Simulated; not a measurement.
# CH4O3W: a spread of methods and bases

Aim: run CH4O3W under a spread of inputs, and see what each costs and gives.

Program: an electronic-structure code, Gaussian basis. Level of theory: the settings change from run to run. These are calculated values, not measurements.

## 1. The relaxed structure

An earlier PBE0-D4 in a triple-zeta def2 set relaxation fixed the geometry. W takes a core potential in def2 sets; no spin-orbit term is included.

9 atoms, charge 0, spin multiplicity 1.

Atoms are counted from 1 here; the program's logs count them from 0.

Bond lengths: C1–W2 2.109 Å, C1–H6 1.092 Å, C1–H7 1.094 Å, C1–H8 1.094 Å, W2–O3 1.703 Å, W2–O4 1.704 Å, W2–O5 1.880 Å, O5–H9 0.959 Å. Angles: W2–C1–H6 110.4°, W2–C1–H7 110.0°, W2–C1–H8 109.6°, H6–C1–H7 108.7°, H6–C1–H8 108.6°, H7–C1–H8 109.5°, C1–W2–O3 105.3°, C1–W2–O4 105.1°, C1–W2–O5 109.2°, O3–W2–O4 109.8°, O3–W2–O5 114.2°, O4–W2–O5 112.5°, W2–O5–H9 128.0°.

## 2. wPBEh/def2-mTZVPP

Options: charge -1, multiplicity 2, restricted open-shell orbitals, coordinates scaled by 1.25.

The input, in.yaml:

```yaml
crystal:
  periodic: [false, false, false]
  atoms:
    - {symbol: C, position_ang: [-1.153677, -1.050686, -0.683439]}
    - {symbol: W, position_ang: [0.971449, 0.260730, 0.163042]}
    - {symbol: O, position_ang: [1.797152, -0.944530, 1.711576]}
    - {symbol: O, position_ang: [2.298914, 0.304350, -1.502796]}
    - {symbol: O, position_ang: [0.326466, 2.411885, 0.855078]}
    - {symbol: H, position_ang: [-0.800352, -2.293628, -1.124150]}
    - {symbol: H, position_ang: [-2.055634, -1.187481, 0.334594]}
    - {symbol: H, position_ang: [-1.732624, -0.369263, -1.717579]}
    - {symbol: H, position_ang: [0.348306, 2.868635, 1.963672]}
basis:
  gaussian: {orbitals: def2-mTZVPP}
total_charge: -1
magnetization: {spin_polarized: false, initial_magnetization: 1}
hamiltonian: {xc: {name: wPBEh}}
output: {forces: true}
```

The run is started by

```
$ dft run in.yaml --threads 4 --pin off --events-out ev --progress --plain --max-ram 10444MiB
```

Output, cut to the lines that bear on the results:

```text
Functional definition: wPBEh
  name "wPBEh"
  cite "Heyd, Scuseria & Ernzerhof, J. Chem. Phys. 118, 8207 (2003) doi:10.1063/1.1564060"
  cite "Krukau, Vydrov, Izmaylov & Scuseria, J. Chem. Phys. 125, 224106 (2006) doi:10.1063/1.2404663"
  cite "Heyd & Scuseria, J. Chem. Phys. 120, 7274 (2004) doi:10.1063/1.1668634"
  cite "Ernzerhof & Perdew, J. Chem. Phys. 109, 3313 (1998) doi:10.1063/1.476928"
  cite "Perdew, Burke & Ernzerhof, Phys. Rev. Lett. 77, 3865 (1996) doi:10.1103/PhysRevLett.77.3865"
  parent pbe
[...]
1262 factors; their error is unknown
120 factors; integrals over basis functions are off by at most 3.1e-7 eV
[...]
mean field -9059.21156512 eV, -332.9198844638 hartree, gradient 1.5e-5 eV, S^2 0.750000; 6 other end points of the search recorded, 0 dependent functions left out
[...]
reference -9059.21160414 eV, -332.9198858980 hartree; 25, 24 occupied and 122, 123 virtual orbitals, 1262 factors
Total energy: -9059.21160414 eV, -332.9198858980 hartree
Atom 0 at    -1.153677    -1.050686    -0.683439 Å, force    -1.152411    -0.587298    -0.453148 eV/Å
Atom 1 at     0.971449     0.260730     0.163042 Å, force     5.785367    -3.133515     0.021413 eV/Å
Atom 2 at     1.797152    -0.944530     1.711576 Å, force    -3.484445     4.517388    -5.484600 eV/Å
Atom 3 at     2.298914     0.304350    -1.502796 Å, force    -5.261688     0.136292     5.924126 eV/Å
Atom 4 at     0.326466     2.411885     0.855078 Å, force     0.501888    -0.283902     3.923529 eV/Å
Atom 5 at    -0.800352    -2.293628    -1.124150 Å, force    -1.220520     4.141775     1.463429 eV/Å
Atom 6 at    -2.055634    -1.187481     0.334594 Å, force     2.880730     0.423855    -3.443276 eV/Å
Atom 7 at    -1.732624    -0.369263    -1.717579 Å, force     1.788202    -2.323431     3.424567 eV/Å
Atom 8 at     0.348306     2.868635     1.963672 Å, force     0.162877    -2.891164    -5.376038 eV/Å
Dipole moment:    -0.572498     0.251621     0.237409 e Å
```

It took 8 s on 4 threads of Arm Neoverse V2, shared host; peak memory 0.52 GiB.

Largest force 7.925 eV/Å.

## 3. r2SCANh/def2-mTZVPP

This run has atoms shaken by 0.15 Å, density fitting with def2-universal-jkfit, D3(BJ) with three-body dispersion.

The input, in.yaml:

```yaml
crystal:
  periodic: [false, false, false]
  atoms:
    - {symbol: C, position_ang: [-0.819690, -0.769654, -0.459801]}
    - {symbol: W, position_ang: [0.860687, 0.322958, 0.216441]}
    - {symbol: O, position_ang: [1.662575, -0.860916, 1.255999]}
    - {symbol: O, position_ang: [1.932310, 0.215049, -1.398027]}
    - {symbol: O, position_ang: [0.155549, 1.976359, 0.760786]}
    - {symbol: H, position_ang: [-0.327822, -2.062681, -0.809525]}
    - {symbol: H, position_ang: [-1.943752, -0.976549, 0.090662]}
    - {symbol: H, position_ang: [-1.272674, -0.503962, -1.521435]}
    - {symbol: H, position_ang: [0.288622, 2.349029, 1.651877]}
basis:
  gaussian: {orbitals: def2-mTZVPP, fitting: {mean_field: def2-universal-jkfit}}
hamiltonian: {xc: {name: r2SCANh}, dispersion: d3bjatm}
output: {forces: true}
```

Same command.

Output, cut to the lines that bear on the results:

```text
Functional definition: r2SCANh
  name "r2SCANh"
  cite "Bursch, Neugebauer, Ehlert & Grimme, J. Chem. Phys. 156, 134105 (2022) doi:10.1063/5.0086040"
  cite "Furness, Kaplan, Ning, Perdew & Sun, J. Phys. Chem. Lett. 11, 8208 (2020) doi:10.1021/acs.jpclett.0c02405"
  cite "Furness, Kaplan, Ning, Perdew & Sun, J. Phys. Chem. Lett. 11, 9248 (2020) doi:10.1021/acs.jpclett.0c03077"
  parent r2scan
[...]
605 factors; integrals over basis functions are off by at most 8.8e-1 eV
[...]
mean field -9068.77455860 eV, -333.2713179926 hartree, gradient 4.8e-5 eV, S^2 0.000000; 0 other end points of the search recorded, 0 dependent functions left out
[...]
reference -9068.77456810 eV, -333.2713183414 hartree; 24, 24 occupied and 123, 123 virtual orbitals, 605 factors
Total energy: -9068.83234965 eV, -333.2734417741 hartree
Atom 0 at    -0.819690    -0.769654    -0.459801 Å, force    -2.910322    -4.261979    -2.349723 eV/Å
Atom 1 at     0.860687     0.322958     0.216441 Å, force     4.571556    -4.664044    -5.526632 eV/Å
Atom 2 at     1.662575    -0.860916     1.255999 Å, force    -1.648006     2.652969    -0.916528 eV/Å
Atom 3 at     1.932310     0.215049    -1.398027 Å, force    -3.974196     1.101708     5.659314 eV/Å
Atom 4 at     0.155549     1.976359     0.760786 Å, force     0.600074     0.568280     1.077547 eV/Å
Atom 5 at    -0.327822    -2.062681    -0.809525 Å, force    -1.469522     4.002723     1.399782 eV/Å
Atom 6 at    -1.943752    -0.976549     0.090662 Å, force     3.637897     0.574832    -0.696721 eV/Å
Atom 7 at    -1.272674    -0.503962    -1.521435 Å, force     1.467590     0.080566     1.877966 eV/Å
Atom 8 at     0.288622     2.349029     1.651877 Å, force    -0.275072    -0.055057    -0.525006 eV/Å
Dipole moment:    -0.704956     0.449184     0.527021 e Å
```

Wall time 2.8 s (4 threads of Arm Neoverse V2, shared host); peak memory 0.47 GiB.

Largest force 8.555 eV/Å, dipole 4.75 D.

## 4. wB97/def2-SVPD

Set apart from the defaults: a grid of angular degree 23, a point charge of 2.00 e beside it.

The input, in.yaml:

```yaml
crystal:
  periodic: [false, false, false]
  atoms:
    - {symbol: C, position_ang: [-0.922942, -0.840548, -0.546751]}
    - {symbol: W, position_ang: [0.777159, 0.208584, 0.130434]}
    - {symbol: O, position_ang: [1.437722, -0.755624, 1.369261]}
    - {symbol: O, position_ang: [1.839131, 0.243480, -1.202237]}
    - {symbol: O, position_ang: [0.261173, 1.929508, 0.684063]}
    - {symbol: H, position_ang: [-0.640282, -1.834903, -0.899320]}
    - {symbol: H, position_ang: [-1.644507, -0.949985, 0.267675]}
    - {symbol: H, position_ang: [-1.386099, -0.295410, -1.374063]}
    - {symbol: H, position_ang: [0.278645, 2.294908, 1.570938]}
basis:
  gaussian: {orbitals: def2-SVPD, final_grid: {core_spheres: 8, valence_spheres: 7, degree: 23}, point_charges: [{charge: 2.00, position_ang: [4.593, -0.187, -0.741]}]}
hamiltonian: {xc: {name: wB97}}
output: {forces: true}
```

The command is unchanged.

Output, cut to the lines that bear on the results:

```text
Functional definition: wB97
  name "wB97"
  cite "Chai & Head-Gordon, J. Chem. Phys. 128, 084106 (2008) doi:10.1063/1.2834918"
  cite "Becke, J. Chem. Phys. 107, 8554 (1997) doi:10.1063/1.475007"
[...]
  # The coefficients of nought are those of the uniform gas.
[...]
      + integral(e_c_pw_opposite_spin*poly(b97_u_opposite, 1, cos1, cos2, cos3, cos4))
1296 factors; their error is unknown
603 factors; integrals over basis functions are off by at most 1.6e-5 eV
[...]
mean field -9069.37690739 eV, -333.2934539022 hartree, gradient 1.2e-5 eV, S^2 0.000000; 0 other end points of the search recorded, 0 dependent functions left out
[...]
reference -9069.37689010 eV, -333.2934532669 hartree; 24, 24 occupied and 132, 132 virtual orbitals, 1296 factors
Total energy: -9069.37689010 eV, -333.2934532669 hartree
Atom 0 at    -0.922942    -0.840548    -0.546751 Å, force     0.807387     0.477781     0.245770 eV/Å
Atom 1 at     0.777159     0.208584     0.130434 Å, force    -3.677694     0.048369     3.373947 eV/Å
Atom 2 at     1.437722    -0.755624     1.369261 Å, force     0.016679     0.507218    -0.718758 eV/Å
Atom 3 at     1.839131     0.243480    -1.202237 Å, force     5.972552    -0.525396    -2.063345 eV/Å
Atom 4 at     0.261173     1.929508     0.684063 Å, force     0.546310    -1.339828    -0.581720 eV/Å
Atom 5 at    -0.640282    -1.834903    -0.899320 Å, force     0.142825    -0.360107    -0.070938 eV/Å
Atom 6 at    -1.644507    -0.949985     0.267675 Å, force    -0.203354     0.001817     0.295898 eV/Å
Atom 7 at    -1.386099    -0.295410    -1.374063 Å, force    -0.129158     0.265242    -0.255996 eV/Å
Atom 8 at     0.278645     2.294908     1.570938 Å, force    -0.189520     0.444772     0.433267 eV/Å
Dipole moment:    -2.130454     0.322774     0.664289 e Å
```

It took 1.9 s on 4 threads of Arm Neoverse V2, shared host; peak memory 0.47 GiB.

Largest force 6.341 eV/Å, dipole 10.83 D.

## 5. CAM-B3LYP/def2-TZVP

Set apart from the defaults: multiplicity 3, restricted open-shell orbitals, atoms shaken by 0.03 Å, a point charge of -1.00 e beside it, D3(BJ) dispersion, high accuracy.

The input, in.yaml:

```yaml
crystal:
  periodic: [false, false, false]
  atoms:
    - {symbol: C, position_ang: [-0.944263, -0.841567, -0.547630]}
    - {symbol: W, position_ang: [0.835605, 0.192423, 0.135843]}
    - {symbol: O, position_ang: [1.421673, -0.752727, 1.358037]}
    - {symbol: O, position_ang: [1.820175, 0.225807, -1.204678]}
    - {symbol: O, position_ang: [0.272122, 1.965012, 0.670918]}
    - {symbol: H, position_ang: [-0.653820, -1.841314, -0.929305]}
    - {symbol: H, position_ang: [-1.651781, -0.949427, 0.246702]}
    - {symbol: H, position_ang: [-1.355299, -0.372531, -1.363253]}
    - {symbol: H, position_ang: [0.284319, 2.268555, 1.553309]}
basis:
  gaussian: {orbitals: def2-TZVP, point_charges: [{charge: -1.00, position_ang: [5.142, -0.430, 0.456]}]}
magnetization: {spin_polarized: false, initial_magnetization: 2}
hamiltonian: {xc: {name: CAM-B3LYP}, dispersion: d3bj}
accuracy: high
```

Launched as before.

Output, cut to the lines that bear on the results:

```text
Functional definition: CAM-B3LYP
  name "CAM-B3LYP"
  cite "Yanai, Tew & Handy, Chem. Phys. Lett. 393, 51 (2004) doi:10.1016/j.cplett.2004.06.011"
  cite "Iikura, Tsuneda, Yanai & Hirao, J. Chem. Phys. 115, 3540 (2001) doi:10.1063/1.1383587"
  cite "Becke, Phys. Rev. A 38, 3098 (1988) doi:10.1103/PhysRevA.38.3098"
  cite "Lee, Yang & Parr, Phys. Rev. B 37, 785 (1988) doi:10.1103/PhysRevB.37.785"
  cite "Vosko, Wilk & Nusair, Can. J. Phys. 58, 1200 (1980) doi:10.1139/p80-159"
[...]
  # Exact exchange under (alpha + beta erf(omega r))/r, Becke's under what is left of 1/r.
[...]
3389 factors; integrals over basis functions are off by at most 3.0e-8 eV
531 factors; integrals over basis functions are off by at most 2.5e-9 eV
[...]
mean field -9067.44713511 eV, -333.2225360789 hartree, gradient 8.6e-8 eV, S^2 2.000000; 6 other end points of the search recorded, 0 dependent functions left out
reference -9067.44715720 eV, -333.2225368908 hartree; 25, 23 occupied and 163, 165 virtual orbitals, 3389 factors
Total energy: -9067.61330628 eV, -333.2286427568 hartree
```

Run time: 38 s. Hardware: 4 threads of Arm Neoverse V2, shared host; peak memory 1.3 GiB.

## 6. revPBE0/ANO-RCC-VTZP

Set apart from the defaults: multiplicity 3, D4 dispersion.

The input, in.yaml:

```yaml
crystal:
  periodic: [false, false, false]
  atoms:
    - {symbol: C, position_ang: [-0.922942, -0.840548, -0.546751]}
    - {symbol: W, position_ang: [0.777159, 0.208584, 0.130434]}
    - {symbol: O, position_ang: [1.437722, -0.755624, 1.369261]}
    - {symbol: O, position_ang: [1.839131, 0.243480, -1.202237]}
    - {symbol: O, position_ang: [0.261173, 1.929508, 0.684063]}
    - {symbol: H, position_ang: [-0.640282, -1.834903, -0.899320]}
    - {symbol: H, position_ang: [-1.644507, -0.949985, 0.267675]}
    - {symbol: H, position_ang: [-1.386099, -0.295410, -1.374063]}
    - {symbol: H, position_ang: [0.278645, 2.294908, 1.570938]}
basis:
  gaussian: {orbitals: ANO-RCC-VTZP}
magnetization: {spin_polarized: true, initial_magnetization: 2}
hamiltonian: {xc: {name: revPBE0}, dispersion: d4}
output: {forces: true}
```

The command is unchanged.

Output, cut to the lines that bear on the results:

```text
Functional definition: revPBE0
  name "revPBE0"
  cite "Zhang & Yang, Phys. Rev. Lett. 80, 890 (1998) doi:10.1103/PhysRevLett.80.890"
  cite "Adamo & Barone, J. Chem. Phys. 110, 6158 (1999) doi:10.1063/1.478522"
  cite "Perdew, Burke & Ernzerhof, Phys. Rev. Lett. 77, 3865 (1996) doi:10.1103/PhysRevLett.77.3865"
[...]
2362 factors; their error is unknown
[...]
mean field -446591.13062189 eV, -16411.9213400138 hartree, gradient 1.3e-5 eV, S^2 2.024955; 6 other end points of the search recorded, 0 dependent functions left out
[...]
reference -446591.13070182 eV, -16411.9213429510 hartree; 55, 53 occupied and 225, 227 virtual orbitals, 2362 factors
Total energy: -446591.57282506 eV, -16411.9375906808 hartree
Relativity: scalar
Atom 0 at    -0.922942    -0.840548    -0.546751 Å, force     0.171504    -0.033793     0.201971 eV/Å
Atom 1 at     0.777159     0.208584     0.130434 Å, force    -3.188315     0.093895     1.783886 eV/Å
Atom 2 at     1.437722    -0.755624     1.369261 Å, force     0.746499    -1.815722     2.289348 eV/Å
Atom 3 at     1.839131     0.243480    -1.202237 Å, force     3.045441     0.574358    -4.228024 eV/Å
Atom 4 at     0.261173     1.929508     0.684063 Å, force    -0.727887     1.268236     0.316725 eV/Å
Atom 5 at    -0.640282    -1.834903    -0.899320 Å, force    -0.086116    -0.110808    -0.071351 eV/Å
Atom 6 at    -1.644507    -0.949985     0.267675 Å, force    -0.146530     0.018789    -0.105558 eV/Å
Atom 7 at    -1.386099    -0.295410    -1.374063 Å, force    -0.066251     0.038784     0.052590 eV/Å
Atom 8 at     0.278645     2.294908     1.570938 Å, force     0.251657    -0.033739    -0.239587 eV/Å
Dipole moment:    -0.200380     0.139145     0.204381 e Å
```

Run time: 1.7 min. Hardware: 4 threads of Arm Neoverse V2, shared host; peak memory 3.1 GiB.

Largest force 5.242 eV/Å, dipole 1.53 D, ⟨S²⟩ 2.025.

(Part 1 of 2 ends here.)
